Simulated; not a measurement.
# InH2+ (singlet): B2PLYP, RKS PBE0, RPA-PBE over a scan of the distance In1–H2, def2-TZVPP, part 2 of 3

Gaussian basis; def2-TZVPP, all electrons in the functionals, frozen cores in the correlation of double hybrids and RPA. The steps go on from the part before.

**10. B2PLYP, 3.721 Å**

The input, in.yaml:

```yaml
crystal:
  periodic: [false, false, false]
  atoms:
    - {symbol: In, position_ang: [0.000000, 0.000000, 0.685200]}
    - {symbol: H, position_ang: [0.000000, 0.000000, -3.035800]}
    - {symbol: H, position_ang: [0.000000, 0.000000, 2.350600]}
basis:
  gaussian: {orbitals: def2-TZVPP}
total_charge: 1
magnetization: {spin_polarized: true, initial_magnetization: 0}
hamiltonian: {xc: {name: B2PLYP}}
correlation: {electrons: outside_noble_gas}
```

The run is started by

```console
dft run in.yaml --threads 1 --pin off --events-out ev --progress --plain --max-ram 2393MiB
```

Standard output, cut to the lines that bear on the results:

```text
Functional definition: B2PLYP
  name "B2PLYP"
  cite "Grimme, J. Chem. Phys. 124, 034108 (2006) doi:10.1063/1.2148954"
  cite "Becke, Phys. Rev. A 38, 3098 (1988) doi:10.1103/PhysRevA.38.3098"
  cite "Lee, Yang & Parr, Phys. Rev. B 37, 785 (1988) doi:10.1103/PhysRevB.37.785"
[...]
630 factors; integrals over basis functions are off by at most 6.8e-4 eV
[...]
mean field -5187.21246970 eV, -190.6265422426 hartree, gradient 5.2e-7 eV, S^2 0.985498; 5 other end points of the search recorded, 0 dependent functions left out
9 core orbitals not correlated: weight in the atoms' cores, before any rotation towards them, 0.991 or more for the frozen orbitals, at most 0.007 for the correlated occupied ones
reference -5187.21260793 eV, -190.6265473223 hartree; 2, 2 occupied and 67, 67 virtual orbitals, 630 factors
second order -1.07265198 eV of doubles, -0.00000000 eV of singles
Total energy: -5187.50222396 eV, -190.6371905152 hartree
```

Run time: 6.5 s. Hardware: 1 thread of Arm Neoverse V2, shared host.

From the report: ⟨S²⟩ of the determinant 0.985 (pure singlet: 0.00). The determinant is far from a pure spin state, so its energy mixes those of several spin states (harmless only where they are near-degenerate, as at dissociation).

From 1.665 Å: +282.1 kJ/mol.

**11. B2PLYP, 4.550 Å**

The input, in.yaml:

```yaml
crystal:
  periodic: [false, false, false]
  atoms:
    - {symbol: In, position_ang: [0.000000, 0.000000, 0.961533]}
    - {symbol: H, position_ang: [0.000000, 0.000000, -3.588467]}
    - {symbol: H, position_ang: [0.000000, 0.000000, 2.626933]}
basis:
  gaussian: {orbitals: def2-TZVPP}
total_charge: 1
magnetization: {spin_polarized: true, initial_magnetization: 0}
hamiltonian: {xc: {name: B2PLYP}}
correlation: {electrons: outside_noble_gas}
```

The command is unchanged.

Standard output, cut to the lines that bear on the results:

```text
Functional definition: B2PLYP
  name "B2PLYP"
  cite "Grimme, J. Chem. Phys. 124, 034108 (2006) doi:10.1063/1.2148954"
  cite "Becke, Phys. Rev. A 38, 3098 (1988) doi:10.1103/PhysRevA.38.3098"
  cite "Lee, Yang & Parr, Phys. Rev. B 37, 785 (1988) doi:10.1103/PhysRevB.37.785"
[...]
630 factors; integrals over basis functions are off by at most 6.8e-4 eV
[...]
mean field -5187.16075003 eV, -190.6246415798 hartree, gradient 3.3e-6 eV, S^2 1.012756; 5 other end points of the search recorded, 0 dependent functions left out
9 core orbitals not correlated: weight in the atoms' cores, before any rotation towards them, 0.991 or more for the frozen orbitals, at most 0.007 for the correlated occupied ones
reference -5187.16090265 eV, -190.6246471884 hartree; 2, 2 occupied and 67, 67 virtual orbitals, 630 factors
second order -1.05356224 eV of doubles, -0.00000000 eV of singles
Total energy: -5187.44536445 eV, -190.6351009669 hartree
```

Run time: 7 s. Hardware: 1 thread of Arm Neoverse V2, shared host.

From the report: ⟨S²⟩ of the determinant 1.013 (pure singlet: 0.00). The determinant is far from a pure spin state, so its energy mixes those of several spin states (harmless only where they are near-degenerate, as at dissociation).

From 1.665 Å: +287.6 kJ/mol.

**12. B2PLYP, 5.643 Å**

The input, in.yaml:

```yaml
crystal:
  periodic: [false, false, false]
  atoms:
    - {symbol: In, position_ang: [0.000000, 0.000000, 1.325867]}
    - {symbol: H, position_ang: [0.000000, 0.000000, -4.317133]}
    - {symbol: H, position_ang: [0.000000, 0.000000, 2.991267]}
basis:
  gaussian: {orbitals: def2-TZVPP}
total_charge: 1
magnetization: {spin_polarized: true, initial_magnetization: 0}
hamiltonian: {xc: {name: B2PLYP}}
correlation: {electrons: outside_noble_gas}
```

Launched as before.

Standard output, cut to the lines that bear on the results:

```text
Functional definition: B2PLYP
  name "B2PLYP"
  cite "Grimme, J. Chem. Phys. 124, 034108 (2006) doi:10.1063/1.2148954"
  cite "Becke, Phys. Rev. A 38, 3098 (1988) doi:10.1103/PhysRevA.38.3098"
  cite "Lee, Yang & Parr, Phys. Rev. B 37, 785 (1988) doi:10.1103/PhysRevB.37.785"
[...]
630 factors; integrals over basis functions are off by at most 8.2e-4 eV
[...]
mean field -5187.14944922 eV, -190.6242262827 hartree, gradient 2.3e-6 eV, S^2 1.016213; 4 other end points of the search recorded, 0 dependent functions left out
9 core orbitals not correlated: weight in the atoms' cores, before any rotation towards them, 0.991 or more for the frozen orbitals, at most 0.007 for the correlated occupied ones
reference -5187.14960691 eV, -190.6242320776 hartree; 2, 2 occupied and 67, 67 virtual orbitals, 630 factors
second order -1.05033461 eV of doubles, -0.00000000 eV of singles
Total energy: -5187.43319725 eV, -190.6346538305 hartree
```

It took 6.5 s on 1 thread of Arm Neoverse V2, shared host.

From the report: ⟨S²⟩ of the determinant 1.016 (pure singlet: 0.00). The determinant is far from a pure spin state, so its energy mixes those of several spin states (harmless only where they are near-degenerate, as at dissociation).

From 1.665 Å: +288.8 kJ/mol.

**13. RKS PBE0, 2.269 Å**

The input, in.yaml:

```yaml
crystal:
  periodic: [false, false, false]
  atoms:
    - {symbol: In, position_ang: [0.000000, 0.000000, 0.201200]}
    - {symbol: H, position_ang: [0.000000, 0.000000, -2.067800]}
    - {symbol: H, position_ang: [0.000000, 0.000000, 1.866600]}
basis:
  gaussian: {orbitals: def2-TZVPP}
total_charge: 1
hamiltonian: {xc: {name: PBE0}}
```

Launched as before.

Standard output, cut to the lines that bear on the results:

```text
Functional definition: PBE0
  name "PBE0"
  cite "Adamo & Barone, J. Chem. Phys. 110, 6158 (1999) doi:10.1063/1.478522"
  cite "Perdew, Burke & Ernzerhof, Phys. Rev. Lett. 77, 3865 (1996) doi:10.1103/PhysRevLett.77.3865"
  parent pbe
[...]
599 factors; their error is unknown
[...]
mean field -5196.80628573 eV, -190.9791084787 hartree, gradient 1.6e-5 eV, S^2 0.000000; 0 other end points of the search recorded, 0 dependent functions left out
reference -5196.80630984 eV, -190.9791093648 hartree; 11, 11 occupied and 67, 67 virtual orbitals, 599 factors
Total energy: -5196.80630984 eV, -190.9791093648 hartree
```

Wall time 0.93 s (1 thread of Arm Neoverse V2, shared host).

**14. RKS PBE0, 2.702 Å**

The input, in.yaml:

```yaml
crystal:
  periodic: [false, false, false]
  atoms:
    - {symbol: In, position_ang: [0.000000, 0.000000, 0.345533]}
    - {symbol: H, position_ang: [0.000000, 0.000000, -2.356467]}
    - {symbol: H, position_ang: [0.000000, 0.000000, 2.010933]}
basis:
  gaussian: {orbitals: def2-TZVPP}
total_charge: 1
hamiltonian: {xc: {name: PBE0}}
```

Launched as before.

Standard output, cut to the lines that bear on the results:

```text
Functional definition: PBE0
  name "PBE0"
  cite "Adamo & Barone, J. Chem. Phys. 110, 6158 (1999) doi:10.1063/1.478522"
  cite "Perdew, Burke & Ernzerhof, Phys. Rev. Lett. 77, 3865 (1996) doi:10.1103/PhysRevLett.77.3865"
  parent pbe
[...]
599 factors; their error is unknown
[...]
mean field -5195.61785338 eV, -190.9354343954 hartree, gradient 5.7e-5 eV, S^2 0.000000; 0 other end points of the search recorded, 0 dependent functions left out
reference -5195.61787891 eV, -190.9354353338 hartree; 11, 11 occupied and 67, 67 virtual orbitals, 599 factors
Total energy: -5195.61787891 eV, -190.9354353338 hartree
```

It took 0.84 s on 1 thread of Arm Neoverse V2, shared host.

**15. RKS PBE0, 3.052 Å**

The input, in.yaml:

```yaml
crystal:
  periodic: [false, false, false]
  atoms:
    - {symbol: In, position_ang: [0.000000, 0.000000, 0.462200]}
    - {symbol: H, position_ang: [0.000000, 0.000000, -2.589800]}
    - {symbol: H, position_ang: [0.000000, 0.000000, 2.127600]}
basis:
  gaussian: {orbitals: def2-TZVPP}
total_charge: 1
hamiltonian: {xc: {name: PBE0}}
```

Same command.

Standard output, cut to the lines that bear on the results:

```text
Functional definition: PBE0
  name "PBE0"
  cite "Adamo & Barone, J. Chem. Phys. 110, 6158 (1999) doi:10.1063/1.478522"
  cite "Perdew, Burke & Ernzerhof, Phys. Rev. Lett. 77, 3865 (1996) doi:10.1103/PhysRevLett.77.3865"
  parent pbe
[...]
599 factors; their error is unknown
[...]
mean field -5194.85406035 eV, -190.9073655192 hartree, gradient 7.7e-5 eV, S^2 0.000000; 0 other end points of the search recorded, 0 dependent functions left out
reference -5194.85408681 eV, -190.9073664917 hartree; 11, 11 occupied and 67, 67 virtual orbitals, 599 factors
Total energy: -5194.85408681 eV, -190.9073664917 hartree
```

It took 0.87 s on 1 thread of Arm Neoverse V2, shared host.

**16. RKS PBE0, 3.721 Å**

The input, in.yaml:

```yaml
crystal:
  periodic: [false, false, false]
  atoms:
    - {symbol: In, position_ang: [0.000000, 0.000000, 0.685200]}
    - {symbol: H, position_ang: [0.000000, 0.000000, -3.035800]}
    - {symbol: H, position_ang: [0.000000, 0.000000, 2.350600]}
basis:
  gaussian: {orbitals: def2-TZVPP}
total_charge: 1
hamiltonian: {xc: {name: PBE0}}
```

Same command.

Standard output, cut to the lines that bear on the results:

```text
Functional definition: PBE0
  name "PBE0"
  cite "Adamo & Barone, J. Chem. Phys. 110, 6158 (1999) doi:10.1063/1.478522"
  cite "Perdew, Burke & Ernzerhof, Phys. Rev. Lett. 77, 3865 (1996) doi:10.1103/PhysRevLett.77.3865"
  parent pbe
[...]
599 factors; their error is unknown
[...]
mean field -5193.91163476 eV, -190.8727320178 hartree, gradient 8.2e-6 eV, S^2 0.000000; 0 other end points of the search recorded, 0 dependent functions left out
reference -5193.91166355 eV, -190.8727330758 hartree; 11, 11 occupied and 67, 67 virtual orbitals, 599 factors
Total energy: -5193.91166355 eV, -190.8727330758 hartree
```

It took 0.9 s on 1 thread of Arm Neoverse V2, shared host.

**17. RKS PBE0, 4.550 Å**

The input, in.yaml:

```yaml
crystal:
  periodic: [false, false, false]
  atoms:
    - {symbol: In, position_ang: [0.000000, 0.000000, 0.961533]}
    - {symbol: H, position_ang: [0.000000, 0.000000, -3.588467]}
    - {symbol: H, position_ang: [0.000000, 0.000000, 2.626933]}
basis:
  gaussian: {orbitals: def2-TZVPP}
total_charge: 1
hamiltonian: {xc: {name: PBE0}}
```

The command is unchanged.

Standard output, cut to the lines that bear on the results:

```text
Functional definition: PBE0
  name "PBE0"
  cite "Adamo & Barone, J. Chem. Phys. 110, 6158 (1999) doi:10.1063/1.478522"
  cite "Perdew, Burke & Ernzerhof, Phys. Rev. Lett. 77, 3865 (1996) doi:10.1103/PhysRevLett.77.3865"
  parent pbe
[...]
599 factors; their error is unknown
[...]
mean field -5193.39602564 eV, -190.8537837321 hartree, gradient 9.1e-6 eV, S^2 0.000000; 0 other end points of the search recorded, 0 dependent functions left out
reference -5193.39606051 eV, -190.8537850136 hartree; 11, 11 occupied and 67, 67 virtual orbitals, 599 factors
Total energy: -5193.39606051 eV, -190.8537850136 hartree
```

It took 1.1 s on 1 thread of Arm Neoverse V2, shared host.

**18. RKS PBE0, 5.643 Å**

The input, in.yaml:

```yaml
crystal:
  periodic: [false, false, false]
  atoms:
    - {symbol: In, position_ang: [0.000000, 0.000000, 1.325867]}
    - {symbol: H, position_ang: [0.000000, 0.000000, -4.317133]}
    - {symbol: H, position_ang: [0.000000, 0.000000, 2.991267]}
basis:
  gaussian: {orbitals: def2-TZVPP}
total_charge: 1
hamiltonian: {xc: {name: PBE0}}
```

The command is unchanged.

Standard output, cut to the lines that bear on the results:

```text
Functional definition: PBE0
  name "PBE0"
  cite "Adamo & Barone, J. Chem. Phys. 110, 6158 (1999) doi:10.1063/1.478522"
  cite "Perdew, Burke & Ernzerhof, Phys. Rev. Lett. 77, 3865 (1996) doi:10.1103/PhysRevLett.77.3865"
  parent pbe
[...]
599 factors; their error is unknown
[...]
mean field -5193.20279669 eV, -190.8466826991 hartree, gradient 8.2e-6 eV, S^2 0.000000; 0 other end points of the search recorded, 0 dependent functions left out
reference -5193.20283352 eV, -190.8466840526 hartree; 11, 11 occupied and 67, 67 virtual orbitals, 599 factors
Total energy: -5193.20283352 eV, -190.8466840526 hartree
```

Run time: 1.1 s. Hardware: 1 thread of Arm Neoverse V2, shared host.

**19. RPA-PBE, 1.315 Å**

The input, in.yaml:

```yaml
crystal:
  periodic: [false, false, false]
  atoms:
    - {symbol: In, position_ang: [0.000000, 0.000000, 0.116800]}
    - {symbol: H, position_ang: [0.000000, 0.000000, 1.431800]}
    - {symbol: H, position_ang: [0.000000, 0.000000, -1.548600]}
basis:
  gaussian: {orbitals: def2-TZVPP}
total_charge: 1
hamiltonian: {xc: {name: PBE}}
correlation: {method: rpa, electrons: outside_noble_gas}
```

Same command.

Standard output, cut to the lines that bear on the results:

```text
Functional definition: PBE
  name "PBE"
  cite "Perdew, Burke & Ernzerhof, Phys. Rev. Lett. 77, 3865 (1996) doi:10.1103/PhysRevLett.77.3865"
  parent pbe
[...]
640 factors; integrals over basis functions are off by at most 9.0e-4 eV
[...]
mean field -5196.54901727 eV, -190.9696540372 hartree, gradient 4.9e-7 eV, S^2 0.000000; 0 other end points of the search recorded, 0 dependent functions left out
9 core orbitals not correlated: weight in the atoms' cores, before any rotation towards them, 0.964 or more for the frozen orbitals, at most 0.025 for the correlated occupied ones
reference -5170.68265087 eV, -190.0190826051 hartree; 2, 2 occupied and 67, 67 virtual orbitals, 640 factors
Total energy: -5174.30094059 eV, -190.1520522994 hartree
```

Run time: 1.7 s. Hardware: 1 thread of Arm Neoverse V2, shared host.

**20. RPA-PBE, 1.506 Å**

The input, in.yaml:

```yaml
crystal:
  periodic: [false, false, false]
  atoms:
    - {symbol: In, position_ang: [0.000000, 0.000000, 0.053133]}
    - {symbol: H, position_ang: [0.000000, 0.000000, 1.559133]}
    - {symbol: H, position_ang: [0.000000, 0.000000, -1.612267]}
basis:
  gaussian: {orbitals: def2-TZVPP}
total_charge: 1
hamiltonian: {xc: {name: PBE}}
correlation: {method: rpa, electrons: outside_noble_gas}
```

Launched as before.

Standard output, cut to the lines that bear on the results:

```text
Functional definition: PBE
  name "PBE"
  cite "Perdew, Burke & Ernzerhof, Phys. Rev. Lett. 77, 3865 (1996) doi:10.1103/PhysRevLett.77.3865"
  parent pbe
[...]
641 factors; integrals over basis functions are off by at most 7.9e-4 eV
[...]
mean field -5197.83956815 eV, -191.0170809074 hartree, gradient 5.6e-7 eV, S^2 0.000000; 0 other end points of the search recorded, 0 dependent functions left out
9 core orbitals not correlated: weight in the atoms' cores, before any rotation towards them, 0.979 or more for the frozen orbitals, at most 0.014 for the correlated occupied ones
reference -5172.02351541 eV, -190.0683584677 hartree; 2, 2 occupied and 67, 67 virtual orbitals, 641 factors
Total energy: -5175.71864860 eV, -190.2041521081 hartree
```

Wall time 1.7 s (1 thread of Arm Neoverse V2, shared host).

[end of part 2 of 3]
